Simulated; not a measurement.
# SiC: interstitial H

Aim: put interstitial H into a supercell of SiC (P6_3mc host), relax it, and see where its spin, its levels and any extra charge sit.

Program: an electronic-structure code. Level of theory: DFT PBE, scalar-relativistic, plane waves, PAW. These are calculated values, not measurements.

## Step 1: Starting point

Symmetry: P6_3mc, No. 186, hexagonal system. Conventional cell: a = 3.076 Å, b = 3.076 Å, c = 5.048 Å, α = 90.00°, β = 90.00°, γ = 120.00°. Around Si (site symmetry 3m) lie 4 C at 1.87 to 1.94 Å. Around C (site symmetry 3m) lie 4 Si at 1.87 to 1.94 Å.

Structure file:

```cif
data_structure
_symmetry_space_group_name_H-M 'P 1'
_symmetry_Int_Tables_number 1
_cell_length_a 7.3395
_cell_length_b 7.3395
_cell_length_c 10.5185
_cell_angle_alpha 109.274
_cell_angle_beta 109.274
_cell_angle_gamma 93.089
_cell_volume 496.37
loop_
_atom_site_label
_atom_site_type_symbol
_atom_site_fract_x
_atom_site_fract_y
_atom_site_fract_z
_atom_site_occupancy
Si1 Si 0.83333 0.16667 0.00000 1
Si2 Si 0.33333 0.66667 0.00000 1
Si3 Si 0.16667 0.00000 0.16667 1
Si4 Si 0.66667 0.50000 0.16667 1
Si5 Si 0.50000 0.83333 0.33333 1
Si6 Si 0.00000 0.33333 0.33333 1
Si7 Si 0.83333 0.66667 0.50000 1
Si8 Si 0.33333 0.16667 0.50000 1
Si9 Si 0.16667 0.50000 0.66667 1
Si10 Si 0.66667 0.00000 0.66667 1
Si11 Si 0.50000 0.33333 0.83333 1
Si12 Si 0.00000 0.83333 0.83333 1
Si13 Si 0.41667 0.08333 0.00000 1
Si14 Si 0.91667 0.58333 0.00000 1
Si15 Si 0.75000 0.91667 0.16667 1
Si16 Si 0.25000 0.41667 0.16667 1
Si17 Si 0.08333 0.75000 0.33333 1
Si18 Si 0.58333 0.25000 0.33333 1
Si19 Si 0.41667 0.58333 0.50000 1
Si20 Si 0.91667 0.08333 0.50000 1
Si21 Si 0.75000 0.41667 0.66667 1
Si22 Si 0.25000 0.91667 0.66667 1
Si23 Si 0.08333 0.25000 0.83333 1
Si24 Si 0.58333 0.75000 0.83333 1
C1 C 0.02583 0.35917 0.00000 1
C2 C 0.52583 0.85917 0.00000 1
C3 C 0.35917 0.19250 0.16667 1
C4 C 0.85917 0.69250 0.16667 1
C5 C 0.69250 0.02583 0.33333 1
C6 C 0.19250 0.52583 0.33333 1
C7 C 0.02583 0.85917 0.50000 1
C8 C 0.52583 0.35917 0.50000 1
C9 C 0.35917 0.69250 0.66667 1
C10 C 0.85917 0.19250 0.66667 1
C11 C 0.69250 0.52583 0.83333 1
C12 C 0.19250 0.02583 0.83333 1
C13 C 0.60917 0.27583 0.00000 1
C14 C 0.10917 0.77583 0.00000 1
C15 C 0.94250 0.10917 0.16667 1
C16 C 0.44250 0.60917 0.16667 1
C17 C 0.27583 0.94250 0.33333 1
C18 C 0.77583 0.44250 0.33333 1
C19 C 0.60917 0.77583 0.50000 1
C20 C 0.10917 0.27583 0.50000 1
C21 C 0.94250 0.60917 0.66667 1
C22 C 0.44250 0.10917 0.66667 1
C23 C 0.27583 0.44250 0.83333 1
C24 C 0.77583 0.94250 0.83333 1
```

The runs take a perfect supercell of 48 atoms; the defect goes to fractional position (0.500, 0.500, 0.000).

## Step 2: The perfect supercell

The input, input.yaml:

```yaml
crystal:
  lattice:
    - [-4.614, 2.663894, 5.048]
    - [4.614, -2.663894, 5.048]
    - [4.614, 7.991682, -5.048]
  atoms:
    - { symbol: Si, position: [0.833333, 0.166667, 0.0] }
    - { symbol: Si, position: [0.333333, 0.666667, 0.0] }
    - { symbol: Si, position: [0.166666, 0.0, 0.166667] }
    - { symbol: Si, position: [0.666666, 0.5, 0.166667] }
    - { symbol: Si, position: [0.5, 0.833334, 0.333333] }
    - { symbol: Si, position: [0.0, 0.333334, 0.333333] }
    - { symbol: Si, position: [0.833333, 0.666667, 0.5] }
    - { symbol: Si, position: [0.333333, 0.166667, 0.5] }
    - { symbol: Si, position: [0.166666, 0.5, 0.666667] }
    - { symbol: Si, position: [0.666666, 0.0, 0.666667] }
    - { symbol: Si, position: [0.5, 0.333334, 0.833333] }
    - { symbol: Si, position: [0.0, 0.833334, 0.833333] }
    - { symbol: Si, position: [0.416667, 0.083333, 0.0] }
    - { symbol: Si, position: [0.916667, 0.583333, 0.0] }
    - { symbol: Si, position: [0.75, 0.916666, 0.166667] }
    - { symbol: Si, position: [0.25, 0.416666, 0.166667] }
    - { symbol: Si, position: [0.083334, 0.75, 0.333333] }
    - { symbol: Si, position: [0.583334, 0.25, 0.333333] }
    - { symbol: Si, position: [0.416667, 0.583333, 0.5] }
    - { symbol: Si, position: [0.916667, 0.083333, 0.5] }
    - { symbol: Si, position: [0.75, 0.416666, 0.666667] }
    - { symbol: Si, position: [0.25, 0.916666, 0.666667] }
    - { symbol: Si, position: [0.083334, 0.25, 0.833333] }
    - { symbol: Si, position: [0.583334, 0.75, 0.833333] }
    - { symbol: C, position: [0.025833, 0.359167, 0.0] }
    - { symbol: C, position: [0.525833, 0.859167, 0.0] }
    - { symbol: C, position: [0.359166, 0.1925, 0.166667] }
    - { symbol: C, position: [0.859166, 0.6925, 0.166667] }
    - { symbol: C, position: [0.6925, 0.025834, 0.333333] }
    - { symbol: C, position: [0.1925, 0.525834, 0.333333] }
    - { symbol: C, position: [0.025833, 0.859167, 0.5] }
    - { symbol: C, position: [0.525833, 0.359167, 0.5] }
    - { symbol: C, position: [0.359166, 0.6925, 0.666667] }
    - { symbol: C, position: [0.859166, 0.1925, 0.666667] }
    - { symbol: C, position: [0.6925, 0.525834, 0.833333] }
    - { symbol: C, position: [0.1925, 0.025834, 0.833333] }
    - { symbol: C, position: [0.609167, 0.275833, 0.0] }
    - { symbol: C, position: [0.109167, 0.775833, 0.0] }
    - { symbol: C, position: [0.9425, 0.109166, 0.166667] }
    - { symbol: C, position: [0.4425, 0.609166, 0.166667] }
    - { symbol: C, position: [0.275834, 0.9425, 0.333333] }
    - { symbol: C, position: [0.775834, 0.4425, 0.333333] }
    - { symbol: C, position: [0.609167, 0.775833, 0.5] }
    - { symbol: C, position: [0.109167, 0.275833, 0.5] }
    - { symbol: C, position: [0.9425, 0.609166, 0.666667] }
    - { symbol: C, position: [0.4425, 0.109166, 0.666667] }
    - { symbol: C, position: [0.275834, 0.4425, 0.833333] }
    - { symbol: C, position: [0.775834, 0.9425, 0.833333] }
basis:
  ecutwfc: 420
  fft_grid_basis: typed
kpoints:
  mp_grid: { grid: [2, 2, 2] }
hamiltonian:
  xc: pbe
  pseudopotentials: { kind: paw }
scf:
  occupations: { method: gaussian, width: 0.05 }
output:
  forces: true
  stress: false
  eigenvalues: true
  bader: false
  write_density: true
  volumetric_format: npy
```

The run is started by

```
$ dft run input.yaml --threads 4 --pin off --max-ram 10240MiB --backend cpu --events-out ev --progress --plain --runs-dir out
```

Standard output, cut to the lines that bear on the results:

```text
Warning: the atoms were moved onto the symmetric positions of the space group found under crystal.symmetry.tolerance 1.0e-5 (fractional; no operation is sought that the atoms, as they stand in a round, miss by more than twice it, and no atom is moved by as much as it), and the run uses [...]
Warning: RAYON_NUM_THREADS=4 ignored (pool sized by the plan → 4); use --threads N
[...]
Pseudopotentials: kind: paw
Pseudopotential: Si, paw, valence charge 4, recommended cutoff 420 eV (normal), Si.paw
Pseudopotential: C, paw, valence charge 4, recommended cutoff 420 eV (normal), C.paw
Functional definition: PBE
[...]
Crystal: 48 atoms, lattice volume = 496.368 Å³
Basis set: ecut = 420 eV, 9659 PW (Γ), exchange–correlation on 100×100×144 points (8 copies of the dense FFT grid, shifted against one another)
[...]
SCF iter   1: F=—  HF=-21291.196445 eV  |F-HF|=—  |Δ(HF+E_count)|=         —  Δρ=2.39e-3  dr2=3.03e-2  ethr=1.77e-3  ⟨swp⟩=6.0  Hψ=3298  notcnv=0  defer=62
[...]
SCF iter   6: F=-21291.195313 eV  HF=-21291.195313 eV  |F-HF|=4.03e-9  |Δ(HF+E_count)|=   5.52e-7  Δρ=9.92e-7  dr2=3.78e-9  ethr=5.21e-11  ⟨swp⟩=8.4  Hψ=2391  notcnv=0
[...]
SCF converged after 6 iterations
Free energy (F): -21291.195313 eV
[...]
E sigma→0 (E₀):  -21291.195313 eV
Fermi energy:    10.945983 eV
[...]
--- Forces (eV/Å), atoms counted from 1 ---
  atom   1  Si     0.00062709    -0.00036205     0.75303377
  atom   2  Si     0.00062709    -0.00036205     0.75303377
  atom   3  Si     0.00062709    -0.00036205     0.75303377
  atom   4  Si     0.00062709    -0.00036205     0.75303377
  atom   5  Si     0.00062709    -0.00036205     0.75303377
  atom   6  Si     0.00062709    -0.00036205     0.75303377
  atom   7  Si     0.00062709    -0.00036205     0.75303377
  atom   8  Si     0.00062709    -0.00036205     0.75303377
[...]
--- Band table (eV; the first three rows and the last of 5) ---
[...]
```

Wall time 4.4 s (4 threads of Arm Neoverse V2, shared host); peak memory 1.8 GiB.

## Step 3: Relaxing the defect cell

Atoms within 3.2 Å of the site are nudged at random by about 0.03 Å, and the nearest get small starting moments, so that symmetry and spin can break.

The input, input.yaml:

```yaml
crystal:
  lattice:
    - [-4.614, 2.663894, 5.048]
    - [4.614, -2.663894, 5.048]
    - [4.614, 7.991682, -5.048]
  atoms:
    - { symbol: Si, position: [0.833333, 0.166667, 0.0] }
    - { symbol: Si, position: [0.3303558708, 0.6597198574, 0.0016607191], spin: 0.5 }
    - { symbol: Si, position: [0.166666, 0.0, 0.166667] }
    - { symbol: Si, position: [0.6556062936, 0.5003080905, 0.1650793318], spin: 0.5 }
    - { symbol: Si, position: [0.5, 0.833334, 0.333333] }
    - { symbol: Si, position: [0.0, 0.333334, 0.333333] }
    - { symbol: Si, position: [0.833333, 0.666667, 0.5] }
    - { symbol: Si, position: [0.333333, 0.166667, 0.5] }
    - { symbol: Si, position: [0.166666, 0.5, 0.666667] }
    - { symbol: Si, position: [0.666666, 0.0, 0.666667] }
    - { symbol: Si, position: [0.5007123332, 0.3349143228, 0.8326785088], spin: 0.5 }
    - { symbol: Si, position: [0.0, 0.833334, 0.833333] }
    - { symbol: Si, position: [0.4097190462, 0.0812210341, -0.0033781347] }
    - { symbol: Si, position: [0.9153326754, 0.5844452164, -0.0007861527] }
    - { symbol: Si, position: [0.7459073139, 0.9170728205, 0.1659844758] }
    - { symbol: Si, position: [0.2494659627, 0.419700573, 0.1669746112] }
    - { symbol: Si, position: [0.083334, 0.75, 0.333333] }
    - { symbol: Si, position: [0.583334, 0.25, 0.333333] }
    - { symbol: Si, position: [0.416667, 0.583333, 0.5] }
    - { symbol: Si, position: [0.916667, 0.083333, 0.5] }
    - { symbol: Si, position: [0.75, 0.416666, 0.666667] }
    - { symbol: Si, position: [0.25, 0.916666, 0.666667] }
    - { symbol: Si, position: [0.0889151166, 0.2464989181, 0.8307512145] }
    - { symbol: Si, position: [0.5879918797, 0.7519258908, 0.8354605844] }
    - { symbol: C, position: [0.025833, 0.359167, 0.0] }
    - { symbol: C, position: [0.5220881583, 0.8611420798, -0.0020122816] }
    - { symbol: C, position: [0.359166, 0.1925, 0.166667] }
    - { symbol: C, position: [0.8552620055, 0.6854820855, 0.1626510057] }
    - { symbol: C, position: [0.6925, 0.025834, 0.333333] }
    - { symbol: C, position: [0.1925, 0.525834, 0.333333] }
    - { symbol: C, position: [0.025833, 0.859167, 0.5] }
    - { symbol: C, position: [0.525833, 0.359167, 0.5] }
    - { symbol: C, position: [0.359166, 0.6925, 0.666667] }
    - { symbol: C, position: [0.859166, 0.1925, 0.666667] }
    - { symbol: C, position: [0.6903803695, 0.5263150555, 0.832927589] }
    - { symbol: C, position: [0.1925, 0.025834, 0.833333] }
    - { symbol: C, position: [0.6061833303, 0.2726208327, -0.0042166747], spin: 0.5 }
    - { symbol: C, position: [0.109167, 0.775833, 0.0] }
    - { symbol: C, position: [0.9425, 0.109166, 0.166667] }
    - { symbol: C, position: [0.449412633, 0.6137765475, 0.1726680532], spin: 0.5 }
    - { symbol: C, position: [0.275834, 0.9425, 0.333333] }
    - { symbol: C, position: [0.775834, 0.4425, 0.333333] }
    - { symbol: C, position: [0.609167, 0.775833, 0.5] }
    - { symbol: C, position: [0.109167, 0.275833, 0.5] }
    - { symbol: C, position: [0.9425, 0.609166, 0.666667] }
    - { symbol: C, position: [0.4425, 0.109166, 0.666667] }
    - { symbol: C, position: [0.2779789169, 0.4409457954, 0.83704893], spin: 0.5 }
    - { symbol: C, position: [0.775834, 0.9425, 0.833333] }
    - { symbol: H, position: [0.49382573, 0.4874321408, -0.0036263408], spin: 0.5 }
magnetization:
  spin_polarized: true
basis:
  ecutwfc: 420
  fft_grid_basis: typed
kpoints:
  mp_grid: { grid: [2, 2, 2] }
hamiltonian:
  xc: pbe
  pseudopotentials: { kind: paw }
scf:
  occupations: { method: gaussian, width: 0.05 }
output:
  forces: true
  stress: false
  eigenvalues: false
  bader: false
  write_density: false
  volumetric_format: npy
  populations: true
relax:
  adjacent_minimum: "off"
  max_steps: 30
  f_tol: 0.05
```

The run is started by

```
$ dft run input.yaml --threads 4 --pin off --max-ram 10240MiB --backend cpu --events-out ev --progress --plain --runs-dir out
```

Standard output:

```text
settings of this run that can trade accuracy for cost: output.eigenvalues: false. Do not mix this run's numbers with those of runs without the same settings; the input reference describes each key
Warning: RAYON_NUM_THREADS=4 ignored (pool sized by the plan → 4); use --threads N
Engine: dft, aarch64-unknown-linux-gnu
[... 3 set-up lines as earlier in the session ...]
Pseudopotential: H, paw, valence charge 1, recommended cutoff 420 eV (normal), H.paw
[... 1 set-up line as earlier in the session ...]
  parameter kappa = 0.804
  parameter beta = 0.06672455060314922
  exchange = pbe_x(kappa = kappa, mu = beta*pi^2/3)
  correlation = pbe_c(beta = beta)
Crystal: 49 atoms, lattice volume = 496.368 Å³
Basis set: ecut = 420 eV, 9659 PW (Γ), exchange–correlation on 100×100×144 points (8 copies of the dense FFT grid, shifted against one another)
Bands: 148, of which v1, the nominal top of the filled ones, is band 97 counted from 1 (96 counted from 0)
Symmetry: 1 space group operations
Space group: P1 (ITA 1), of the structure as read, at distance tolerance 7.9e-5 Å
Magnetic group: BNS 1.1 (UNI 1), of the structure as read, at distance tolerance 7.9e-5 Å
k-points: 8
Non-local potential: Si, projectors of the file, l = 0: 2, l = 1: 2, l = 2: 2
Non-local potential: C, projectors of the file, l = 0: 2, l = 1: 2, l = 2: 1
Non-local potential: H, projectors of the file, l = 0: 2, l = 1: 1
PAW form: soft (Blöchl's): semilocal exchange-correlation on the pseudo side does not see the compensation charge
PAW one-centre angular grid: Si, 110 points (default); XC on 64 Gauss nodes
PAW one-centre angular grid: C, 110 points (default); XC on 64 Gauss nodes
PAW one-centre angular grid: H, 110 points (default); XC on 64 Gauss nodes
Initial density: superposition of atomic densities (chi_scale 0.1, normalization cell)
Starting moments: Σ|m| = 3.5 μB on 7 of 49 sites
Initial wavefunctions: pseudopotential atomic-orbital guess
Functional: x = pbe(κ = 0.804, μ = 0.2195149727645171), c = pbe(β = 0.06672455060314922)
SCF iter   1: F=—  HF=-21345.522709 eV  |F-HF|=—  |Δ(HF+E_count)|=         —  Δρ=7.78e-2 (↑7.55e-2 ↓7.78e-2)  dr2=1.40e2  dr2_m=2.57e-1  M=1.000 μB ∫|m|=1.196 μB  β_m=0.30  ethr=3.10e-3  ⟨swp⟩=6.0  Hψ=10570  notcnv=0  defer=222
preconditioner: auto → Resta (q_TF=auto, 2.331 Å⁻¹)  ε∞=4.2  [insulator: Δε(μ)=0.801 eV  Ē_g=12.964 eV  σ=0.050 eV  W_gap=1.00  n_scr=102 (ndim 8)  ℏωp=23.2 eV  f_vac=0.000  D(μ)=0.00/eV (n_scr^D=0)  ε∞_Penn≈4.2]
spin=Collinear: Resta preconditioning applied to the charge; magnetization (m = ρ↑ − ρ↓) channel mixes plain (no charge-response kernel on spin).
SCF iter   2: F=—  HF=-21315.289357 eV  |F-HF|=—  |Δ(HF+E_count)|=    3.02e1  Δρ=4.33e-2 (↑4.18e-2 ↓4.33e-2)  dr2=4.25e1  dr2_m=1.32e-1  M=1.000 μB ∫|m|=1.141 μB  β_m=0.30  ethr=3.10e-3  ⟨swp⟩=3.0  Hψ=4437  notcnv=0  defer=719
SCF iter   3: F=—  HF=-21303.370694 eV  |F-HF|=—  |Δ(HF+E_count)|=    1.19e1  Δρ=1.51e-2 (↑1.50e-2 ↓1.51e-2)  dr2=2.46e0  dr2_m=7.36e-2  M=1.000 μB ∫|m|=1.111 μB  β_m=0.30  ethr=3.10e-3  ⟨swp⟩=3.4  Hψ=3406  notcnv=0  defer=719
SCF iter   4: F=—  HF=-21303.066069 eV  |F-HF|=—  |Δ(HF+E_count)|=   3.05e-1  Δρ=4.19e-3 (↑4.19e-3 ↓3.99e-3)  dr2=1.20e-1  dr2_m=3.94e-2  M=1.000 μB ∫|m|=1.085 μB  β_m=0.30  ethr=1.28e-3  ⟨swp⟩=2.0  Hψ=2840  notcnv=0  defer=719
SCF iter   5: F=—  HF=-21303.115378 eV  |F-HF|=—  |Δ(HF+E_count)|=   4.93e-2  Δρ=2.54e-3 (↑2.54e-3 ↓2.47e-3)  dr2=1.78e-2  dr2_m=2.14e-2  M=1.000 μB ∫|m|=1.074 μB  β_m=0.30  ethr=6.20e-5  ⟨swp⟩=2.6  Hψ=3056  notcnv=0  defer=719
SCF iter   6: F=—  HF=-21303.138181 eV  |F-HF|=—  |Δ(HF+E_count)|=   2.28e-2  Δρ=1.68e-3 (↑1.55e-3 ↓1.68e-3)  dr2=1.95e-3  dr2_m=1.16e-2  M=1.000 μB ∫|m|=1.066 μB  β_m=0.30  ethr=9.23e-6  ⟨swp⟩=2.0  Hψ=3223  notcnv=0  defer=719
[... 115 lines left out ...]
    - { symbol: Si, position: [0.7504118369708745, 0.41635650981114125, 0.6653417257611448] }
    - { symbol: Si, position: [0.2502902450130338, 0.9174588917936705, 0.6666109218463335] }
    - { symbol: Si, position: [0.08203448813270225, 0.24919053956011056, 0.8326086692387364] }
    - { symbol: Si, position: [0.5840472881721086, 0.7513342086525696, 0.8325073201670142] }
    - { symbol: C, position: [0.021245515429338113, 0.35437751775454185, -0.00020566405374916608] }
    - { symbol: C, position: [0.5218557729378248, 0.8559023625154263, -0.0001986745083446262] }
    - { symbol: C, position: [0.35441329633109114, 0.18802188695485972, 0.16660832683470303] }
    - { symbol: C, position: [0.8567098168715916, 0.6893907987217697, 0.16705334924128423] }
    - { symbol: C, position: [0.6879881090173462, 0.021769214110590462, 0.33320888125341325] }
    - { symbol: C, position: [0.18766421523033874, 0.5214577128041069, 0.33362073559982763] }
    - { symbol: C, position: [0.021370608820518833, 0.8551468621938684, 0.49997203762103426] }
    - { symbol: C, position: [0.5211795916217232, 0.35496427395194774, 0.4996106450971086] }
    - { symbol: C, position: [0.3545649768753393, 0.6883577514863404, 0.6663700419174365] }
    - { symbol: C, position: [0.8538111199527113, 0.18762730292053426, 0.6659555558536463] }
    - { symbol: C, position: [0.6894233202527813, 0.5221352371857391, 0.8325260800306362] }
    - { symbol: C, position: [0.18759136954019345, 0.021223362384217792, 0.8329892455557045] }
    - { symbol: C, position: [0.6049781136103458, 0.2675736500396691, -0.00020225332906205484] }
    - { symbol: C, position: [0.10598401398257085, 0.7716160305406026, -0.00021183710987143778] }
    - { symbol: C, position: [0.9390261899603367, 0.10522697190485752, 0.16675778344979827] }
    - { symbol: C, position: [0.43617162697875955, 0.6048056110672506, 0.168604794387535] }
    - { symbol: C, position: [0.2718250989811299, 0.9387278888417208, 0.3336712496254172] }
    - { symbol: C, position: [0.771154310937072, 0.4383308908732259, 0.3328183456072587] }
    - { symbol: C, position: [0.6047519596885335, 0.7716607225762291, 0.5000467660688256] }
    - { symbol: C, position: [0.10448842087211241, 0.2713972594853779, 0.499541987626101] }
    - { symbol: C, position: [0.9379412368602472, 0.6048466768213734, 0.6659122982686736] }
    - { symbol: C, position: [0.43811232308420844, 0.10532435671662663, 0.6667725301465885] }
    - { symbol: C, position: [0.2673405144206353, 0.43598871625045615, 0.8309769224337914] }
    - { symbol: C, position: [0.7720471391093756, 0.9382601372401119, 0.8328243622259649] }
    - { symbol: H, position: [0.5767980562980981, 0.5763545573660115, -0.00018296721819003833] }
--- Löwdin populations: 49 sites ---
  site symbol       q [e]    m [muB]
     0     Si      2.9194     0.0024
     1     Si      2.9509     0.0031
     2     Si      2.9226     0.0012
     3     Si      2.9522     0.0027
     4     Si      2.9209     0.0026
     5     Si      2.9228     0.0019
     6     Si      2.9239     0.0017
     7     Si      2.9238     0.0017
     8     Si      2.9209     0.0026
     9     Si      2.9229     0.0019
    10     Si      2.9522     0.0027
    11     Si      2.9226     0.0012
    12     Si      2.9204     0.0163
    13     Si      2.9321     0.0055
    14     Si      2.9318     0.0048
    15     Si      2.9199     0.0022
    16     Si      2.9252     0.0159
    17     Si      2.9243     0.0014
    18     Si      2.9236     0.0013
    19     Si      2.9236     0.0013
    20     Si      2.9252     0.0159
    21     Si      2.9244     0.0014
    22     Si      2.9199     0.0022
    23     Si      2.9318     0.0048
    24      C      4.9968     0.0035
    25      C      4.9786     0.0363
    26      C      4.9976     0.0017
    27      C      4.9767     0.0308
    28      C      4.9949     0.0046
    29      C      4.9969     0.0094
    30      C      4.9959     0.0027
    31      C      4.9959     0.0027
    32      C      4.9949     0.0046
    33      C      4.9969     0.0094
    34      C      4.9767     0.0307
    35      C      4.9976     0.0017
    36      C      4.9876     0.0523
    37      C      4.9954     0.0252
    38      C      4.9974     0.0021
    39      C      4.9877     0.0458
    40      C      4.9954     0.0098
    41      C      4.9948     0.0266
    42      C      4.9969     0.0034
    43      C      4.9968     0.0034
    44      C      4.9954     0.0098
    45      C      4.9948     0.0266
    46      C      4.9877     0.0457
    47      C      4.9974     0.0021
    48      H      0.9805     0.4704
  spilling = 0.010028 (of n_electrons = 193.000000)
settings of this run that can trade accuracy for cost: output.eigenvalues: false. Do not mix this run's numbers with those of runs without the same settings; the input reference describes each key
```

Wall time 2 min (4 threads of Arm Neoverse V2, shared host); peak memory 2.4 GiB.

```tsv
step	energy from step 1 (eV)	largest force component (eV/Å)
1	0.000	2.308
2	-0.840	1.371
3	-1.321	0.604
4	-1.424	0.365
5	-1.474	0.155
6	-1.481	0.067
7	-1.482	0.008
```

(Part 1 of 4 ends here.)
